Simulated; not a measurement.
# SnF3: one candidate structure, part 2 of 3

Aim: relax SnF3 from this start, structure listed in a database for this formula (P-1, No. 2), and see where it ends.

DFT PBE, scalar-relativistic, plane waves, PAW. The steps go on from the part before.

### Step 4. Second relaxation

Contents of input.yaml:

```yaml
crystal:
  lattice:
    - [4.147041509, 0.3603989925, -0.162948443]
    - [1.1877832813, 8.5869035311, 0.0408778543]
    - [0.1846660656, 0.2189966593, 8.8118579872]
  atoms:
    - { symbol: Sn, position: [0.8991264382, 0.7427016006, 0.7608454825] }
    - { symbol: Sn, position: [0.1008735618, 0.2572983994, 0.2391545175] }
    - { symbol: Sn, position: [-0.1157034612, 0.7485501837, 0.2740388939] }
    - { symbol: Sn, position: [1.1157034612, 0.2514498163, 0.7259611061] }
    - { symbol: F, position: [0.0870587587, 0.3049766642, 0.4580149172] }
    - { symbol: F, position: [0.9129412413, 0.6950233358, 0.5419850828] }
    - { symbol: F, position: [0.8895099009, 0.7802637091, -0.0204768949] }
    - { symbol: F, position: [0.1104900991, 0.2197362909, 1.0204768949] }
    - { symbol: F, position: [0.3994940848, 0.7417640214, 0.7602290021] }
    - { symbol: F, position: [0.6005059152, 0.2582359786, 0.2397709979] }
    - { symbol: F, position: [0.2078509859, 0.0306084942, 0.2909346655] }
    - { symbol: F, position: [0.7921490141, 0.9693915058, 0.7090653345] }
    - { symbol: F, position: [0.5853362198, 0.3372257237, 0.6897989959] }
    - { symbol: F, position: [0.4146637802, 0.6627742763, 0.3102010041] }
    - { symbol: F, position: [-0.0082807893, 0.4891691857, 0.1919188387] }
    - { symbol: F, position: [1.0082807893, 0.5108308143, 0.8080811613] }
basis:
  ecutwfc: 420
kpoints:
  mp_grid: { grid: [8, 4, 4] }
hamiltonian:
  xc: pbe
scf:
  occupations: { method: gaussian, width: 0.02 }
output:
  forces: true
  stress: true
  eigenvalues: true
relax:
  adjacent_minimum: "off"
  f_tol: 0.01
  max_steps: 80
  cell: { stress_tol: 0.05 }
```

The run is started by

```console
dft run input.yaml --threads 4 --pin off --max-ram 10240MiB --backend cpu --events-out ev --progress --plain --runs-dir out
```

The program printed, shortened:

```text
Warning: RAYON_NUM_THREADS=4 ignored (pool sized by the plan → 4); use --threads N
[...]
Pseudopotentials: kind: paw
Pseudopotential: Sn, paw, valence charge 14, recommended cutoff 420 eV (normal), Sn.paw
Pseudopotential: F, paw, valence charge 7, recommended cutoff 420 eV (normal), F.paw
Functional definition: PBE
[...]
Crystal: 16 atoms, lattice volume = 310.202 Å³
[...]
    - { symbol: F, position: [0.20785098590000006, 0.0306084942, 0.2909346655] }
    - { symbol: F, position: [0.7921490140999999, 0.9693915058000003, 0.7090653345000002] }
    - { symbol: F, position: [0.5853362198, 0.33722572370000004, 0.6897989959000002] }
    - { symbol: F, position: [0.4146637802, 0.6627742763, 0.31020100410000007] }
    - { symbol: F, position: [-0.008280789299999994, 0.4891691857, 0.19191883870000004] }
    - { symbol: F, position: [1.0082807893000003, 0.5108308143000001, 0.8080811613] }
```

Wall time 35 s (4 threads of Intel Xeon 6975P-C (Granite Rapids), shared host); peak memory 1.7 GiB.

Relaxation path:

| step | E - E(step 1) (eV/cell) | largest force component (eV/Å) | pressure (GPa) | volume (Å³) |
| --- | --- | --- | --- | --- |
| 1 | 0.0000 | 0.0036 | 0.00 | 310.20 |
| 2 | 0.0000 | 0.0036 | 0.00 | 310.20 |

Step 1 is the start. Step 2 repeats the geometry before it on a plane-wave basis chosen anew for that cell, so its energy need not be comparable with the rows above.

|  | before | after | change |
| --- | --- | --- | --- |
| a (Å) | 4.166 | 4.166 | 0.0 % |
| b (Å) | 8.669 | 8.669 | 0.0 % |
| c (Å) | 8.817 | 8.817 | 0.0 % |
| volume (Å³/atom) | 19.39 | 19.39 | 0.0 % |
| shortest distance (Å) | 1.953 | 1.953 | 0.0 % |
| space group (0.01 Å) | P-1 | P-1 | same |

Forces and stress were held to the start's 2 operations: a distortion of lower symmetry was not tested.

(Continued in part 3 of 3.)
